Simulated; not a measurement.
# C₄H₉CuO: a spread of methods and bases, part 2 of 2

Gaussian basis; the settings change from run to run.

## Step 8: revPBE0/cc-pVTZ

This run has density fitting with def2-universal-jkfit, D4 dispersion.

The input, in.yaml:

```yaml
crystal:
  periodic: [false, false, false]
  atoms:
    - {symbol: C, position_ang: [-0.479295, -0.597002, 1.207171]}
    - {symbol: C, position_ang: [0.123129, 0.195742, 0.050099]}
    - {symbol: C, position_ang: [1.452909, -0.434920, -0.367193]}
    - {symbol: C, position_ang: [-0.839093, 0.194011, -1.134930]}
    - {symbol: O, position_ang: [0.424519, 1.502917, 0.445266]}
    - {symbol: Cu, position_ang: [-0.898780, 2.580619, 1.012134]}
    - {symbol: H, position_ang: [0.193122, -0.567821, 2.067299]}
    - {symbol: H, position_ang: [-0.664797, -1.641843, 0.941528]}
    - {symbol: H, position_ang: [-1.434934, -0.148811, 1.505704]}
    - {symbol: H, position_ang: [1.893607, 0.139705, -1.184089]}
    - {symbol: H, position_ang: [1.318652, -1.468926, -0.695697]}
    - {symbol: H, position_ang: [2.148424, -0.420192, 0.474094]}
    - {symbol: H, position_ang: [-0.424199, 0.789398, -1.951134]}
    - {symbol: H, position_ang: [-1.040426, -0.815952, -1.503859]}
    - {symbol: H, position_ang: [-1.794840, 0.642375, -0.836994]}
basis:
  gaussian: {orbitals: cc-pVTZ, fitting: {mean_field: def2-universal-jkfit}}
hamiltonian: {xc: {name: revPBE0}, dispersion: d4}
output: {forces: true}
```

Launch:

```sh
> dft run in.yaml --threads 2 --pin off --events-out ev --progress --plain --max-ram 22528MiB --backend cuda --devices 0, --max-vram 18GiB
```

What it wrote:

```text
Functional definition: revPBE0
  name "revPBE0"
  cite "Zhang & Yang, Phys. Rev. Lett. 80, 890 (1998) doi:10.1103/PhysRevLett.80.890"
  cite "Adamo & Barone, J. Chem. Phys. 110, 6158 (1999) doi:10.1063/1.478522"
  cite "Perdew, Burke & Ernzerhof, Phys. Rev. Lett. 77, 3865 (1996) doi:10.1103/PhysRevLett.77.3865"
  parameter a = 0.25
  parameter kappa = 1.245
  parameter beta = 0.06672455060314922
  exchange = (1 - a)*pbe_x(kappa = kappa, mu = beta*pi^2/3) + a*exact_x
  correlation = pbe_c(beta = beta)
803 factors; integrals over basis functions are off by at most 9.2e-1 eV
mean field evaluation 1: about -50963.7129 eV, gradient 9.8e1 eV
mean field evaluation 2: about -50832.5603 eV, gradient 3.2e2 eV
mean field evaluation 4: about -50979.0833 eV, gradient 1.5e1 eV
mean field evaluation 8: about -50979.4502 eV, gradient 9.8e-1 eV
mean field evaluation 16: about -50979.4525 eV, gradient 4.3e-4 eV
mean field -50979.45251800 eV, -1873.4603249224 hartree, gradient 5.9e-5 eV, S^2 0.000000; 0 other end points of the search recorded, 0 dependent functions left out
the calculation of the forces begins
reference -50979.45256921 eV, -1873.4603268046 hartree; 35, 35 occupied and 309, 309 virtual orbitals, 803 factors
Total energy: -50980.28845413 eV, -1873.4910450086 hartree
Atom 0 at    -0.479295    -0.597002     1.207171 Å, force    -0.059699    -0.068298     0.102440 eV/Å
Atom 1 at     0.123129     0.195742     0.050099 Å, force     0.029448    -0.040040    -0.018076 eV/Å
Atom 2 at     1.452909    -0.434920    -0.367193 Å, force     0.098950    -0.059597    -0.035391 eV/Å
Atom 3 at    -0.839093     0.194011    -1.134930 Å, force    -0.091083     0.000586    -0.101949 eV/Å
Atom 4 at     0.424519     1.502917     0.445266 Å, force     0.051078     0.113324     0.030528 eV/Å
Atom 5 at    -0.898780     2.580619     1.012134 Å, force    -0.041040     0.070813     0.030251 eV/Å
Atom 6 at     0.193122    -0.567821     2.067299 Å, force    -0.014877    -0.002302    -0.010299 eV/Å
Atom 7 at    -0.664797    -1.641843     0.941528 Å, force     0.003313     0.014969     0.003803 eV/Å
Atom 8 at    -1.434934    -0.148811     1.505704 Å, force     0.017855    -0.018070    -0.000830 eV/Å
Atom 9 at     1.893607     0.139705    -1.184089 Å, force    -0.003251    -0.010548     0.008374 eV/Å
Atom 10 at     1.318652    -1.468926    -0.695697 Å, force     0.008280     0.010998     0.002414 eV/Å
Atom 11 at     2.148424    -0.420192     0.474094 Å, force    -0.006349    -0.003752    -0.011631 eV/Å
Atom 12 at    -0.424199     0.789398    -1.951134 Å, force    -0.011777    -0.009304     0.010347 eV/Å
Atom 13 at    -1.040426    -0.815952    -1.503859 Å, force     0.003462     0.014543     0.005036 eV/Å
Atom 14 at    -1.794840     0.642375    -0.836994 Å, force     0.015690    -0.013324    -0.015017 eV/Å
Dipole moment:    -0.575109     0.403886     0.224569 e Å
```

Wall time 4.2 s (1 × H100 (card shared with other runs) with 2 threads of AMD EPYC 7R13, shared host); peak host memory 0.88 GiB.

Largest force 0.137 eV/Å, dipole 3.54 D.

## Step 9: PBEsol/def2-mTZVP

This run has atoms shaken by 0.08 Å.

The input, in.yaml:

```yaml
crystal:
  periodic: [false, false, false]
  atoms:
    - {symbol: C, position_ang: [-0.580117, -0.457489, 1.221820]}
    - {symbol: C, position_ang: [0.216731, 0.354131, 0.056732]}
    - {symbol: C, position_ang: [1.484751, -0.510132, -0.398625]}
    - {symbol: C, position_ang: [-0.802146, 0.235609, -1.092485]}
    - {symbol: O, position_ang: [0.415430, 1.364042, 0.496552]}
    - {symbol: Cu, position_ang: [-0.909201, 2.562452, 1.157449]}
    - {symbol: H, position_ang: [0.135801, -0.551755, 1.989261]}
    - {symbol: H, position_ang: [-0.689756, -1.619290, 0.969040]}
    - {symbol: H, position_ang: [-1.341921, -0.203411, 1.582642]}
    - {symbol: H, position_ang: [1.941526, 0.094959, -1.237745]}
    - {symbol: H, position_ang: [1.294654, -1.487028, -0.732165]}
    - {symbol: H, position_ang: [2.178451, -0.485623, 0.383974]}
    - {symbol: H, position_ang: [-0.501194, 0.796669, -2.027553]}
    - {symbol: H, position_ang: [-0.888856, -0.687897, -1.496547]}
    - {symbol: H, position_ang: [-1.772812, 0.605002, -0.779794]}
basis:
  gaussian: {orbitals: def2-mTZVP}
hamiltonian: {xc: {name: PBEsol}}
output: {forces: true}
```

Launch:

```sh
> dft run in.yaml --threads 2 --pin off --events-out ev --progress --plain --max-ram 22528MiB --backend cpu
```

What it wrote:

```text
Functional definition: PBEsol
  name "PBEsol"
  cite "Perdew et al., Phys. Rev. Lett. 100, 136406 (2008) doi:10.1103/PhysRevLett.100.136406"
  cite "Perdew, Burke & Ernzerhof, Phys. Rev. Lett. 77, 3865 (1996) doi:10.1103/PhysRevLett.77.3865"
  parent pbesol
  exchange = pbesol_x
  correlation = pbesol_c
1663 factors; their error is unknown
mean field evaluation 1: about -50875.6388 eV, gradient 1.2e2 eV
mean field evaluation 2: about -50692.1054 eV, gradient 3.0e2 eV
mean field evaluation 4: about -50899.8464 eV, gradient 4.4e1 eV
mean field evaluation 8: about -50903.3399 eV, gradient 2.8e0 eV
mean field evaluation 16: about -50903.2524 eV, gradient 2.0e-1 eV
mean field evaluation 32: about -50900.5555 eV, gradient 5.5e0 eV
mean field -50903.25249789 eV, -1870.6600258336 hartree, gradient 2.9e-5 eV, S^2 0.000000; 2 other end points of the search recorded, 0 dependent functions left out
the calculation of the forces begins
reference -50903.25255344 eV, -1870.6600278749 hartree; 35, 35 occupied and 125, 125 virtual orbitals, 1663 factors
Total energy: -50903.25255344 eV, -1870.6600278749 hartree
Atom 0 at    -0.580117    -0.457489     1.221820 Å, force    12.235894    -8.573721    -6.769344 eV/Å
Atom 1 at     0.216731     0.354131     0.056732 Å, force    -6.571707   -18.536442    -5.783848 eV/Å
Atom 2 at     1.484751    -0.510132    -0.398625 Å, force    -0.522174     3.163542    -1.118901 eV/Å
Atom 3 at    -0.802146     0.235609    -1.092485 Å, force     1.150013     3.315323    -1.146131 eV/Å
Atom 4 at     0.415430     1.364042     0.496552 Å, force     4.720522    19.736466     6.975250 eV/Å
Atom 5 at    -0.909201     2.562452     1.157449 Å, force     0.717197    -0.763015    -0.451100 eV/Å
Atom 6 at     0.135801    -0.551755     1.989261 Å, force     1.299017     0.216771     1.564724 eV/Å
Atom 7 at    -0.689756    -1.619290     0.969040 Å, force    -0.192046     1.781137     0.187733 eV/Å
Atom 8 at    -1.341921    -0.203411     1.582642 Å, force   -12.142749     4.945150     4.775546 eV/Å
Atom 9 at     1.941526     0.094959    -1.237745 Å, force    -0.252152    -0.507928     0.432184 eV/Å
Atom 10 at     1.294654    -1.487028    -0.732165 Å, force    -0.634413    -1.588701    -0.432262 eV/Å
Atom 11 at     2.178451    -0.485623     0.383974 Å, force     1.379315    -0.162647     1.602532 eV/Å
Atom 12 at    -0.501194     0.796669    -2.027553 Å, force    -0.012020     0.361133     0.686349 eV/Å
Atom 13 at    -0.888856    -0.687897    -1.496547 Å, force    -0.549259    -3.716652    -0.841057 eV/Å
Atom 14 at    -1.772812     0.605002    -0.779794 Å, force    -0.625438     0.329586     0.318326 eV/Å
Dipole moment:    -0.364434     0.526612     0.233541 e Å
```

It took 7.5 s on 2 threads of AMD EPYC 7R13, shared host.

Largest force 21.458 eV/Å, dipole 3.27 D.

## Step 10: The runs in one table

| level | charge | multiplicity | geometry | functions | energy (eV) | time |
| --- | --- | --- | --- | --- | --- | --- |
| SVWN5/def2-SVP | 0 | 1 | relaxed | 146 | -50841.209 | 1.7 s |
| rPW86-PBE/6-31G | 1 | 2 | relaxed | 92 | -50999.835 | 24 s |
| B3LYP/def2-TZVPP | -1 | 2 | relaxed | 345 | -50987.545 | 5.5 s |
| SPW92/def2-SVPD | 0 | 1 | scaled | 209 | -50838.532 | 3 s |
| B2GP-PLYP/cc-pVTZ | 1 | 2 | relaxed, point charge | 344 | -50963.675 | 26 s |
| PBE0-DH/6-31G | 1 | 2 | relaxed | 92 | -50945.687 | 65 s |
| revPBE0/cc-pVTZ | 0 | 1 | relaxed | 344 | -50980.288 | 4.2 s |
| PBEsol/def2-mTZVP | 0 | 1 | shaken | 160 | -50903.253 | 7.5 s |

## Step 11: What came out

This closing draws on all 2 parts.

| quantity | value |
| --- | --- |
| runs | 8 |
| quickest | SVWN5/def2-SVP, 1.7 s |
| slowest | PBE0-DH/6-31G, 65 s |
| spread of total energies, same state and geometry | 139.1 eV |

What this shows: Run time spans a factor of 38, from SVWN5/def2-SVP to PBE0-DH/6-31G. The jobs differ in tasks and options as well as level. Total energies at one charge and spin differ by 139 eV between levels, so only differences within one level mean anything. At the PBE0-D4/def2-TZVP geometry and in the same state, runs without warnings or point charges leave forces up to 0.14 eV/Å (revPBE0/cc-pVTZ), against 21.5 eV/Å where the atoms were moved.
